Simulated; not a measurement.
# AlGaN₂: energy over two strains, part 2 of 2

Aim: map the energy of AlGaN2 (P-4m2, No. 115; 4 atoms in the cell) over two coordinates, and find its wells, ridges and stiffness.

DFT LDA, scalar-relativistic, plane waves, PAW. The steps go on from the part before.

### Step 9. The run at (−5.5 %, 3.0 %)

input.yaml

```yaml
crystal:
  lattice:
    - [3.2086692831, -0.0856683546, -0.0856683546]
    - [-0.0856683546, 3.2086692831, -0.0856683546]
    - [-0.1205583211, -0.1205583211, 4.5154571171]
  atoms:
    - { symbol: Al, position: [0.5, 0.5, 0.5] }
    - { symbol: Ga, position: [0.0, 0.0, 0.0] }
    - { symbol: "N", position: [0.5, 0.0, 0.740073839] }
    - { symbol: "N", position: [0.0, 0.5, 0.259926161] }
basis:
  ecutwfc: 520.0
kpoints:
  mp_grid: { grid: [8, 8, 6] }
hamiltonian:
  xc: lda
  pseudopotentials: { kind: paw, paw: { folder: soft_1 } }
scf:
  occupations: { method: gaussian, width: 0.05 }
output:
  forces: true
  stress: true
  eigenvalues: true
relax:
  adjacent_minimum: "off"
  f_tol: 0.01
  max_steps: 30
```

On the command line:

```sh
dft run input.yaml --threads 1 --pin off --max-ram 2048MiB --backend cpu --events-out ev --progress --plain --runs-dir out
```

Output, shortened:

```text
Warning: <dir> the record states the generating functional pbe (its physics header spells it `PBE`), which answers neither for hamiltonian.xc's functional nor for the lda family's — results may be inconsistent (PPs are generated against a specific XC)
[...]
Warning: output.stress: scf.convergence.dr2_threshold = 1e-7 eV (the SCF's general default) is looser than the 4e-10 eV advised for a printed stress (1e-10 eV for each atom of the cell: 4). What an SCF threshold leaves in a stress goes as its square root, and in the free energy as the [...]
Warning: RAYON_NUM_THREADS=1 ignored (pool sized by the plan → 1); use --threads N
[...]
Pseudopotentials: kind: paw
Pseudopotential: Al, paw, valence charge 3, recommended cutoff 420 eV (normal), <dir>
Pseudopotential: Ga, paw, valence charge 13, recommended cutoff 420 eV (normal), <dir>
Pseudopotential: N, paw, valence charge 5, recommended cutoff 420 eV (normal), <dir>
Functional definition: SPW92
[...]
Crystal: 4 atoms, lattice volume = 46.388 Å³
Basis set: ecut = 520 eV, 1219 PW (Γ)
Bands: 17, of which v1, the nominal top of the filled ones, is band 13 counted from 1 (12 counted from 0)
[...]
E sigma→0 (E₀):  -4971.547306 eV
Fermi energy:    8.602392 eV
[...]
--- Forces (eV/Å), atoms counted from 1 ---
  atom   1  Al     0.00008736    -0.00008736     0.00000000
  atom   2  Ga    -0.00000351     0.00000351     0.00000000
  atom   3  N     -0.00058531    -0.00049639     0.00248184
  atom   4  N      0.00049639     0.00058531    -0.00248184
[...]
--- Stress (GPa, compression-positive) ---
      -15.135988       4.081689       8.508040
        4.081689     -15.135988       8.508040
        8.508040       8.508040     -13.902841
  P = ⅓ Tr σ = -14.7249 GPa (-147.249 kbar)
--- Band table (eV; the first three rows and the last of 114) ---
  k-point 0: bands = ["-7.6155", "-6.6098", "-5.8452", "-5.8290", "-5.7968", "-5.6731", "-4.2201", "1.9622", "5.1284", "5.1499", "7.0305", "7.1639", "7.5882", "9.6166", "10.7358", "14.4192", "17.0690"]
[...]
--- Relaxed structure (5 steps of the walk, 5 accepted, 0 SCFs on fresh bases) ---
  F+E_penalty+E_count = -4971.54730599 eV   max|allowed force component| = 2.482e-3 eV/Å
  atoms:
    - { symbol: Al, position: [0.5026019912948987, 0.4973980087051014, 0.5000000000000001] }
    - { symbol: Ga, position: [0.00457535456177386, -0.0045753545617738586, 3.7864282085521917e-20] }
    - { symbol: N, position: [0.4975892555872463, 0.004766601443918692, 0.7400581958874582] }
    - { symbol: N, position: [-0.004766601443918699, 0.5024107444127539, 0.25994180411254186] }
```

It took 38 s on 1 thread of AMD EPYC 7R43 (Zen 3), shared host; peak memory 0.49 GiB.

The steps of the relaxation:

| step | E - E(step 1) (eV/cell) | largest force component (eV/Å) |
| --- | --- | --- |
| 1 | 0.0000 | 0.3168 |
| 2 | -0.0062 | 0.2139 |
| 3 | -0.0128 | 0.0255 |
| 4 | -0.0128 | 0.0139 |
| 5 | -0.0129 | 0.0025 |

Step 1 is the start.

That is 89 meV/atom from the zero.

### Step 10. The run at (−5.5 %, −1.5 %)

Edit input.yaml of step 9 so:

```diff
@@ -2,5 +2,5 @@
   lattice:
-    - [3.2086692831, -0.0856683546, -0.0856683546]
-    - [-0.0856683546, 3.2086692831, -0.0856683546]
-    - [-0.1205583211, -0.1205583211, 4.5154571171]
+    - [3.0684847028, -0.0856683546, -0.0856683546]
+    - [-0.0856683546, 3.0684847028, -0.0856683546]
+    - [-0.1205583211, -0.1205583211, 4.3181798644]
   atoms:
```

On the command line:

```sh
dft run input.yaml --threads 1 --pin off --max-ram 2048MiB --backend cpu --events-out ev --progress --plain --runs-dir out
```

Output, shortened:

```text
[...]
relax step   5: F+E_penalty+E_count = -4971.66248937 eV  Δ(F+E_penalty+E_count) = -6.322e-5 eV  max|allowed force component| = 8.618e-3 eV/Å  Δτ_max = 0.0022 Å  (6 SCF iters, accepted)
SCF converged after 6 iterations
Free energy (F): -4971.662489 eV
[...]
E sigma→0 (E₀):  -4971.662489 eV
Fermi energy:    10.784252 eV
[...]
--- Forces (eV/Å), atoms counted from 1 ---
  atom   1  Al    -0.00862147     0.00862147     0.00000000
  atom   2  Ga     0.00695350    -0.00695350     0.00000000
  atom   3  N     -0.00235736    -0.00401219     0.00644933
  atom   4  N      0.00401219     0.00235736    -0.00644933
[...]
--- Stress (GPa, compression-positive) ---
       10.036774       4.084313      10.516425
        4.084313      10.036774      10.516425
       10.516425      10.516425      11.349218
  P = ⅓ Tr σ = 10.4743 GPa (104.743 kbar)
--- Band table (eV; the first three rows and the last of 114) ---
  k-point 0: bands = ["-6.8445", "-5.2188", "-4.1156", "-4.0960", "-4.0575", "-3.8566", "-2.5506", "3.2573", "6.5775", "6.5810", "8.6442", "8.9032", "9.4205", "12.3305", "12.6020", "16.9313", "19.7283"]
[...]
--- Relaxed structure (5 steps of the walk, 5 accepted, 0 SCFs on fresh bases) ---
  F+E_penalty+E_count = -4971.66248937 eV   max|allowed force component| = 8.618e-3 eV/Å
  atoms:
    - { symbol: Al, position: [0.5042387561451117, 0.49576124385488823, 0.5000000000000001] }
    - { symbol: Ga, position: [0.008683439265150174, -0.008683439265150174, -1.7583448257669082e-19] }
    - { symbol: N, position: [0.4954216711824204, 0.008343866592682353, 0.7399999408901877] }
    - { symbol: N, position: [-0.008343866592682356, 0.5045783288175796, 0.26000005910981233] }
```

Run time: 34 s. Hardware: 1 thread of AMD EPYC 7R43 (Zen 3), shared host; peak memory 0.47 GiB.

Energy on the map's scale: 60 meV/atom.

### Step 11. The run at (−5.5 %, 1.5 %)

Edit input.yaml of step 10 so:

```diff
@@ -2,5 +2,5 @@
   lattice:
-    - [3.0684847028, -0.0856683546, -0.0856683546]
-    - [-0.0856683546, 3.0684847028, -0.0856683546]
-    - [-0.1205583211, -0.1205583211, 4.3181798644]
+    - [3.1619410896, -0.0856683546, -0.0856683546]
+    - [-0.0856683546, 3.1619410896, -0.0856683546]
+    - [-0.1205583211, -0.1205583211, 4.4496980328]
   atoms:
```

On the command line:

```sh
dft run input.yaml --threads 1 --pin off --max-ram 2048MiB --backend cpu --events-out ev --progress --plain --runs-dir out
```

Output, shortened:

```text
[...]
relax step   5: F+E_penalty+E_count = -4971.68583992 eV  Δ(F+E_penalty+E_count) = -1.481e-5 eV  max|allowed force component| = 9.255e-4 eV/Å  Δτ_max = 0.0007 Å  (6 SCF iters, accepted)
SCF converged after 6 iterations
Free energy (F): -4971.685840 eV
[...]
E sigma→0 (E₀):  -4971.685840 eV
Fermi energy:    9.323197 eV
[...]
--- Forces (eV/Å), atoms counted from 1 ---
  atom   1  Al    -0.00019686     0.00019686     0.00000000
  atom   2  Ga     0.00018121    -0.00018121     0.00000000
  atom   3  N     -0.00011047    -0.00012199     0.00092554
  atom   4  N      0.00012199     0.00011047    -0.00092554
[...]
--- Stress (GPa, compression-positive) ---
       -8.417500       4.112132       9.255329
        4.112132      -8.417500       9.255329
        9.255329       9.255329      -7.159419
  P = ⅓ Tr σ = -7.9981 GPa (-79.981 kbar)
--- Band table (eV; the first three rows and the last of 114) ---
  k-point 0: bands = ["-7.3714", "-6.1596", "-5.2895", "-5.2718", "-5.2368", "-5.0912", "-3.6936", "2.3699", "5.5843", "5.5985", "7.5370", "7.7101", "8.1695", "10.4769", "11.3206", "15.2270", "17.9147"]
[...]
--- Relaxed structure (5 steps of the walk, 5 accepted, 0 SCFs on fresh bases) ---
  F+E_penalty+E_count = -4971.68583992 eV   max|allowed force component| = 9.255e-4 eV/Å
  atoms:
    - { symbol: Al, position: [0.503213290426026, 0.49678670957397386, 0.5] }
    - { symbol: Ga, position: [0.006044144578915573, -0.006044144578915571, 1.7717559627939983e-19] }
    - { symbol: N, position: [0.4966914863166362, 0.005948921321577951, 0.740143541351177] }
    - { symbol: N, position: [-0.005948921321577941, 0.5033085136833637, 0.2598564586488231] }
```

Run time: 44 s. Hardware: 1 thread of AMD EPYC 7R43 (Zen 3), shared host; peak memory 0.48 GiB.

That is 54 meV/atom from the zero.

### Step 12. The map

25 points were computed. Energies in meV/atom, from the relaxed crystal:

| equal normal strain along x, y and z (%) ↓, equal engineering shear yz, xz and xy (%) → | −11.0 | −5.5 | 0.0 | 5.5 | 11.0 |
| --- | --- | --- | --- | --- | --- |
| 3.0 | 214 | 89 | 51 | 85 | 179 |
| 1.5 | 189 | 54 | 13 | 50 | 151 |
| 0.0 | 187 | 44 | 0 | 39 | 145 |
| −1.5 | 211 | 60 | 15 | 55 | 165 |
| −3.0 | 267 | 109 | 61 | 102 | 216 |

On the same grid, band gap on the k-mesh (eV):

| equal normal strain along x, y and z (%) ↓, equal engineering shear yz, xz and xy (%) → | −11.0 | −5.5 | 0.0 | 5.5 | 11.0 |
| --- | --- | --- | --- | --- | --- |
| 3.0 | 1.29 | 2.03 | 2.41 | 2.23 | 1.87 |
| 1.5 | 1.50 | 2.31 | 2.73 | 2.54 | 2.00 |
| 0.0 | 1.73 | 2.60 | 3.06 | 2.76 | 1.88 |
| −1.5 | 1.88 | 2.73 | 3.27 | 2.73 | 1.77 |
| −3.0 | 1.83 | 2.70 | 3.28 | 2.71 | 1.68 |

### Step 13. Results

What follows sums up all 2 parts.

```
                   quantity                                                                          value
               lowest point                                                     (0.0 %, 0.0 %), 0 meV/atom
     highest computed point                               (−11.0 %, −3.0 %), 267 meV/atom above the lowest
band gap on the k-mesh (eV)  1.29 at (−11.0 %, 3.0 %) to 3.28 at (0.0 %, −3.0 %); 3.06 at the lowest point
        time for all points                                                14 min on 1 thread, shared host
```

What this shows: The lowest computed point is at (0.0 %, 0.0 %), which is the relaxed crystal itself. The grid shows no other well, apart from its symmetry copies. The highest computed point, (−11.0 %, −3.0 %), lies 267 meV/atom above the lowest. Round the minimum the two coordinates are nearly uncoupled. The curvatures of the interpolated surface at the minimum, over the volume, give stiffnesses of about 410 and 1900 GPa for the two patterns (per unit amplitude as drawn, so not the usual moduli); on a grid this wide they are rough.

These are semilocal Kohn-Sham gaps, which aren't the measured quantity. Such gaps usually fall short of the measured ones.
